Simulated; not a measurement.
**CsZnBr2: from a guess to a relaxed structure**

Where does this trial cell of CsZnBr2 go when cell and atoms are let free?

Program: an electronic-structure code. Level of theory: DFT PBE, scalar-relativistic, plane waves, PAW. These are calculated values, not measurements.

## Step 1: Starting point

The structure is tetragonal, space group P-4m2 (No. 115). The conventional cell has a = 4.157 Å, b = 4.157 Å, c = 7.805 Å, α = 90.00°, β = 90.00°, γ = 90.00°. Cs (site symmetry -4m2) has 4 Br at 3.25 Å in its first shell of neighbours. Around Zn (site symmetry -4m2) lie 4 Br at 2.51 Å. Br (site symmetry 2mm) has 2 Zn at 2.51 Å and 2 Cs at 3.25 Å in its first shell of neighbours.

As a file:

```cif
data_structure
_symmetry_space_group_name_H-M 'P-4m2'
_symmetry_Int_Tables_number 115
_cell_length_a 4.1574
_cell_length_b 4.1574
_cell_length_c 7.8053
_cell_angle_alpha 90.000
_cell_angle_beta 90.000
_cell_angle_gamma 90.000
_cell_volume 134.91
loop_
_atom_site_label
_atom_site_type_symbol
_atom_site_symmetry_multiplicity
_atom_site_Wyckoff_symbol
_atom_site_fract_x
_atom_site_fract_y
_atom_site_fract_z
_atom_site_occupancy
Cs1 Cs 1 c 0.50000 0.50000 0.50000 1
Zn1 Zn 1 a 0.00000 0.00000 0.00000 1
Br1 Br 2 g 0.00000 0.50000 0.17959 1
```

Recipe of the guess: Cs between sheets of the ZnS2 type, stage 1 (P-4m2, No. 115). The dimensions are guesses.

## Step 2: Probe: one point on a coarse mesh

input.yaml reads:

```yaml
crystal:
  lattice:
    - [4.15740862, 0.0, 0.0]
    - [0.0, 4.15740862, 0.0]
    - [0.0, 0.0, 7.80525372]
  atoms:
    - { symbol: Cs, position: [0.5, 0.5, 0.5] }
    - { symbol: Zn, position: [0.0, 0.0, 0.0] }
    - { symbol: Br, position: [0.0, 0.5, 0.17958783] }
    - { symbol: Br, position: [0.5, 0.0, 0.82041217] }
basis:
  ecutwfc: 420
kpoints:
  mp_grid: { grid: [4, 4, 2] }
hamiltonian:
  xc: pbe
scf:
  occupations: { method: gaussian, width: 0.1 }
  lower_state_search: "off"
output:
  forces: true
  stress: true
  eigenvalues: true
```

Run with:

```
$ dft run input.yaml --threads 1 --pin off --max-ram 2560MiB --backend cpu --events-out ev --progress --plain --runs-dir out
```

The program printed, shortened:

```text
Warning: RAYON_NUM_THREADS=1 ignored (pool sized by the plan → 1); use --threads N
[...]
Pseudopotentials: kind: paw
Pseudopotential: Cs, paw, valence charge 9, recommended cutoff 420 eV (normal), Cs.paw
Pseudopotential: Zn, paw, valence charge 12, recommended cutoff 420 eV (normal), Zn.paw
Pseudopotential: Br, paw, valence charge 7, recommended cutoff 420 eV (normal), Br.paw
Functional definition: PBE
[...]
Crystal: 4 atoms, lattice volume = 134.906 Å³
Basis set: ecut = 420 eV, 2635 PW (Γ), exchange–correlation on 60×60×108 points (8 copies of the dense FFT grid, shifted against one another)
Bands: 22, of which v1, the nominal top of the filled ones, is band 18 counted from 1 (17 counted from 0)
Symmetry: 8 space group operations
[...]
SCF converged after 7 iterations
Free energy (F): -14558.874250 eV
[...]
E sigma→0 (E₀):  -14558.873524 eV
Entropy (-TS):   -0.001452 eV (-0.363 meV/atom)
Fermi energy:    6.906146 eV
[...]
--- Forces (eV/Å), atoms counted from 1 ---
  atom   1  Cs     0.00000000     0.00000000     0.00000000
  atom   2  Zn    -0.00000000     0.00000000     0.00000000
  atom   3  Br     0.00000000     0.00000000    -0.20272384
  atom   4  Br     0.00000000     0.00000000     0.20272384
[...]
--- Stress (GPa, compression-positive) ---
        6.299470       0.000000      -0.000000
        0.000000       6.299470       0.000000
       -0.000000       0.000000       6.480702
  P = ⅓ Tr σ = 6.3599 GPa (63.599 kbar)
--- Band table (eV; the first three rows and the last of 12) ---
[... band rows left out ...]
[...]
```

It took 6.3 s on 1 thread of Intel Xeon at 2.50GHz (Skylake/Cascade Lake), shared host; peak memory 0.37 GiB.

The probe gives pressure 6.4 GPa, largest force 0.20 eV/Å, gap on this mesh none (metal). A cheap, loose relaxation comes first.

(Continued in part 2 of 3.)
